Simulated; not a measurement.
# Ba2N: a sublattice displacement scan, part 2 of 2

The task, for Ba2N: map the energy as every Ba atom is pushed off its site.

DFT PBEsol, scalar-relativistic, plane waves, PAW. The steps go on from the part before.

**7. At x = 0.025 Å**

The input, input.yaml:

```yaml
crystal:
  lattice:
    - [1.9953990947, 1.1520442045, 7.35967]
    - [-1.9953990947, 1.1520442045, 7.35967]
    - [0.0, -2.3040884089, 7.35967]
  atoms:
    - { symbol: Ba, position: [0.2633224736, 0.2700244713, 0.2700244713] }
    - { symbol: Ba, position: [0.7295224736, 0.7362244713, 0.7362244713] }
    - { symbol: "N", position: [0.0, 0.0, 0.0] }
basis:
  ecutwfc: 420
kpoints:
  mp_grid: { grid: [12, 12, 12] }
hamiltonian:
  xc: pbesol
scf:
  occupations: { method: gaussian, width: 0.15 }
output:
  forces: true
  stress: true
  eigenvalues: true
  write_density: true
  write_potential: true
  elf: true
  volumetric_format: npy
```

Run with:

```console
$ dft run input.yaml --threads 1 --pin off --max-ram 2560MiB --backend cpu --events-out ev --progress --plain --runs-dir out
```

Log:

```text
Warning: RAYON_NUM_THREADS=1 ignored (pool sized by the plan → 1); use --threads N
basis.fft_grid_basis auto: the FFT boxes are laid along the combinations [[1, -1, 0], [0, 1, 0], [0, -1, 1]] of the cell's own vectors, 3.991, 7.712 and 3.991 Å long. The dense box has 27×54×27 points. Along the cell's own vectors, as sized, it would have 54×54×54, 4.00 times as many. Of the 2 symmetry operations that the crystal satisfies within crystal.symmetry.tolerance (time reversal apart; of a slab, those that keep its plane) the dense box along the cell's own vectors carries 2, and the one as laid loses 1 of those. basis.fft_grid_basis: typed keeps the cell's own vectors: state it where this run's energies or levels are differenced outside the engine with another run's, or held beside a run that keeps those vectors. Those combinations have planes normal to reciprocal vector 3, as the cell's own vectors have. Each planar average written beside output.write_density, output.write_potential has a row for each plane of the box: 27. The volumetric files lie along those combinations, not along the cell's own vectors: a cube or XSF file states them, and fields.json those of NumPy files.
Engine: dft, aarch64-unknown-linux-gnu
Pseudopotentials: kind: paw
Pseudopotential: Ba, paw, valence charge 10, recommended cutoff 420 eV (normal), Ba.paw
Pseudopotential: N, paw, valence charge 5, recommended cutoff 420 eV (normal), N.paw
Functional definition: PBEsol
  exchange = pbesol_x
  correlation = pbesol_c
Crystal: 3 atoms, lattice volume = 101.510 Å³
Basis set: ecut = 420 eV, 1987 PW (Γ), FFT grids on a1−a2, a2, −a2+a3, exchange–correlation on 54×108×54 points (8 copies of the dense FFT grid, shifted against one another)
Bands: 17, of which v1, the nominal top of the filled ones, is band 13 counted from 1 (12 counted from 0)
Symmetry: 2 space group operations
Space group: Cm (ITA 8), of the structure as read, at distance tolerance 4.7e-5 Å
k-points: 476 of 1728 (time reversal used)
Non-local potential: Ba, projectors of the file, l = 0: 3, l = 1: 2, l = 2: 2, l = 3: 2
Non-local potential: N, projectors of the file, l = 0: 2, l = 1: 2, l = 2: 1
PAW form: soft (Blöchl's): semilocal exchange-correlation on the pseudo side does not see the compensation charge
PAW frozen core: Ba, regenerated for the run's functional, and the local potential with it (the file was generated under x = pbe(κ = 0.804, μ = 0.2195149727645171), c = pbe(β = 0.06672455060314922))
PAW frozen core: N, regenerated for the run's functional, and the local potential with it (the file was generated under x = pbe(κ = 0.804, μ = 0.2195149727645171), c = pbe(β = 0.06672455060314922))
PAW one-centre angular grid: Ba, 194 points (default); XC on 64 Gauss nodes
PAW one-centre angular grid: N, 110 points (default); XC on 64 Gauss nodes
Initial density: superposition of atomic densities (neutral atoms: chi_scale 0, normalization atom), corrected by the library's trained network
Initial wavefunctions: pseudopotential atomic-orbital guess
Functional: x = pbesol(κ = 0.804, μ = 0.12345679012345678), c = pbesol(β = 0.046)
SCF iter   1: F=—  HF=-12105.336201 eV  |F-HF|=—  |Δ(HF+E_count)|=         —  Δρ=1.29e-2  dr2=2.79e-1  ethr=1.77e-3  ⟨swp⟩=6.6  Hψ=48314  notcnv=0
preconditioner: auto → Kerker (q_TF=auto, 2.160 Å⁻¹)  [metal: Δε(μ)=0.002 eV  Ē_g=10.916 eV  σ=0.150 eV  W_gap=0.01  n_scr=22 (ndim 8)  ℏωp=16.9 eV  f_vac=0.000  D(μ)=2.22/eV (n_scr^D=16)]
SCF iter   2: F=—  HF=-12105.298915 eV  |F-HF|=—  |Δ(HF+E_count)|=   3.73e-2  Δρ=5.93e-3  dr2=3.27e-2  ethr=1.12e-3  ⟨swp⟩=2.1  Hψ=15732  notcnv=0  defer=13
SCF iter   3: F=—  HF=-12105.293262 eV  |F-HF|=—  |Δ(HF+E_count)|=   5.65e-3  Δρ=1.16e-3  dr2=2.26e-3  ethr=1.31e-4  ⟨swp⟩=2.0  Hψ=9945  notcnv=0  defer=13
SCF iter   4: F=—  HF=-12105.293196 eV  |F-HF|=—  |Δ(HF+E_count)|=   6.66e-5  Δρ=2.61e-4  dr2=1.88e-4  ethr=9.05e-6  ⟨swp⟩=2.6  Hψ=12194  notcnv=0  defer=13
SCF iter   5: F=—  HF=-12105.293195 eV  |F-HF|=—  |Δ(HF+E_count)|=   4.25e-7  Δρ=8.22e-5  dr2=1.17e-5  ethr=7.54e-7  ⟨swp⟩=2.0  Hψ=9284  notcnv=0  defer=13
SCF iter   6: F=—  HF=-12105.293203 eV  |F-HF|=—  |Δ(HF+E_count)|=   7.97e-6  Δρ=2.37e-5  dr2=1.04e-6  ethr=4.69e-8  ⟨swp⟩=2.3  Hψ=11494  notcnv=0  defer=13
SCF iter   7: F=-12105.293203 eV  HF=-12105.293203 eV  |F-HF|=3.73e-9  |Δ(HF+E_count)|=   6.45e-8  Δρ=5.03e-6  dr2=4.11e-8  ethr=4.00e-10  ⟨swp⟩=10.4  Hψ=68007  notcnv=0
SCF 1 converged in 7 iterations: F = -12105.293203 eV  dr2 = 4.11e-8
SCF converged after 7 iterations
Free energy (F): -12105.293203 eV
Harris-Foulkes:  -12105.293203 eV  (|F-HF|=3.73e-9)
Internal energy: -12105.268995 eV  (E = F + TS)
E sigma→0 (E₀):  -12105.281099 eV
Entropy (-TS):   -0.024208 eV (-8.069 meV/atom)
Fermi energy:    8.046490 eV
--- Per-component energies (eV) ---
  E_band       = -105.315275
  E_kinetic    = 465.759390
  E_local      = -1192.300776  (includes V_loc(G=0)·N_el)
  E_nonlocal   = 163.271269
  E_hartree    = 448.861705
  E_xc         = -393.391572
  E_vxc        = -347.517946  (∫ρ·V_xc dr)
  E_paw        = -10402.850211  (= ΣΔE_a)
  E_vpaw       = -92.250693  (= ΣTr[D̂ρ^β])
  E_aug_tail   = 0.000082  (compensation charges beyond the density's cutoff)
  E_ewald      = -1194.949846
  E_core_change = 0.330965  (= ΣΔE_core)
  E_smearing   = -0.024208  (= −TS)
  E_closure    = 0.000000  (closes the sum)
  Σ components = -12105.293203   (vs F -12105.293203, Δ=0.00e0)
--- Forces (eV/Å), atoms counted from 1 ---
  atom   1  Ba     0.01128032     0.00651270     0.02806942
  atom   2  Ba     0.00878608     0.00507264    -0.11993931
  atom   3  N     -0.02006662    -0.01158547     0.09182615
  max |Σ_I F_I| component: 4.37e-5 eV/Å
--- Stress (GPa, compression-positive) ---
       -1.100031      -0.003954      -0.005298
       -0.003954      -1.095464      -0.003059
       -0.005298      -0.003059       0.115095
  P = ⅓ Tr σ = -0.6935 GPa (-6.935 kbar)
--- Band table (eV; the first three rows and the last of 476) ---
  k-point 0: bands = ["-20.0470", "-19.8379", "-6.5862", "-4.8056", "-4.8045", "-4.7057", "-4.6552", "-4.6541", "-3.0118", "5.1574", "5.9577", "5.9582", "6.5212", "9.7855", "10.0220", "10.4666", "10.4669"]
  k-point 1: bands = ["-20.0361", "-19.8325", "-6.5735", "-4.9224", "-4.8347", "-4.7567", "-4.6834", "-4.6602", "-2.9581", "5.2821", "5.7842", "5.9951", "6.8363", "9.6669", "9.9143", "10.4157", "10.5661"]
  k-point 2: bands = ["-20.0058", "-19.8181", "-6.5510", "-5.1872", "-4.9521", "-4.9087", "-4.6845", "-4.6817", "-2.8738", "5.5031", "5.7626", "6.0886", "7.2970", "9.1946", "10.0050", "10.3154", "10.8328"]
  k-point 475: bands = ["-20.0424", "-19.8430", "-6.5272", "-4.8362", "-4.8015", "-4.8002", "-4.6597", "-4.6585", "-2.9460", "5.0594", "5.9643", "5.9648", "7.3441", "8.4699", "10.1878", "10.5472", "10.5480"]
```

Run time: 2 min. Hardware: 1 thread of Arm Neoverse V1, shared host; peak memory 0.91 GiB.

The maps below are laid out on this run's own conventional cell (a, b, c = 6.912, 3.991, 7.712 Å).

Density in a lattice plane of the grid's cell (edges 6.91 and 7.71 Å, at 0.000 of the third edge), which holds Ba and N.

Ten even steps from '0' (0.02 e/Å³) to '9' (3.46 e/Å³):
```
8510001110000000000137
2100123331000000000012
0001332332000000000000
0012310232000000000000
0013322331000000000000
0002333210000000000000
0000111000000000000000
0000000000000000000000
0000000000000000000000
0000000000000000000000
0000000000000000000000
0000000000000000000000
0000000000000000111000
0000000000000012333200
0000000000000133223210
0000000000000232013200
0000000000000232233100
2210000000000133321001
8731000000000011100015
9941000000000000000148
```
Columns run along the first of these edges and rows up along the second, over one cell in 22 and 20 even steps from the bottom left corner. Atoms in the plane (fractional): Ba at (0.73, 0.20), Ba at (0.26, 0.80), N at (0.00, 0.00).

ELF in the same plane.

Values, 12 rows by 10 columns:
```
0.81 0.43 0.57 0.88 0.72 0.07 0.05 0.07 0.46 0.81
0.42 0.37 0.61 0.12 0.87 0.13 0.03 0.04 0.18 0.53
0.07 0.76 0.44 0.48 0.83 0.07 0.03 0.03 0.05 0.14
0.06 0.61 0.83 0.78 0.27 0.08 0.09 0.06 0.08 0.11
0.12 0.11 0.16 0.11 0.17 0.43 0.38 0.31 0.36 0.35
0.31 0.21 0.19 0.34 0.59 0.69 0.59 0.37 0.23 0.25
0.13 0.35 0.34 0.31 0.40 0.44 0.17 0.10 0.14 0.10
0.06 0.11 0.07 0.06 0.09 0.08 0.27 0.76 0.81 0.54
0.07 0.14 0.05 0.03 0.02 0.08 0.84 0.49 0.55 0.73
0.44 0.52 0.17 0.04 0.03 0.17 0.87 0.05 0.63 0.35
0.82 0.81 0.46 0.07 0.05 0.09 0.77 0.88 0.59 0.43
0.01 0.82 0.24 0.14 0.09 0.04 0.12 0.17 0.22 0.81
```
Columns run along the first of these edges and rows up along the second, over one cell in 10 and 12 even steps from the bottom left corner. Atoms in the plane (fractional): Ba at (0.73, 0.20), Ba at (0.26, 0.80), N at (0.00, 0.00).

Both are smooth fields of the valence electrons: close to the nuclei they are not physical.

Outside the cores ELF peaks at 0.83 in the shell around N, 0.7 Å from N; 0.69 between the atoms, 3.2 Å from Ba.

**8. The scan collected**

The scan, with free energies counted from the undisturbed cell:

| x (Å) | ΔE (meV/cell) | force on the moved atoms (eV/Å) | pressure (GPa) |
| --- | --- | --- | --- |
| -0.100 | 17.3 | 0.347 | -0.6 |
| -0.050 | 4.3 | 0.173 | -0.7 |
| 0.000 | 0.0 | 0.000 | -0.7 |
| 0.025 | 1.1 | -0.087 | -0.7 |
| 0.075 | 9.7 | -0.260 | -0.7 |

**9. What came out**

The summary covers parts 1 to 2.

| quantity | value |
| --- | --- |
| force constant along x, from the points at -0.050, 0 and 0.025 Å | 3.46 eV/Å² for the 2 moved atoms together |

In words: Near the site the force constant is 3.46 eV/Å² for the 2 atoms together, 1.73 on average. The undisturbed cell stays the lowest of the sampled points. The final runs have no spin polarisation, so a magnetic state may lie lower.
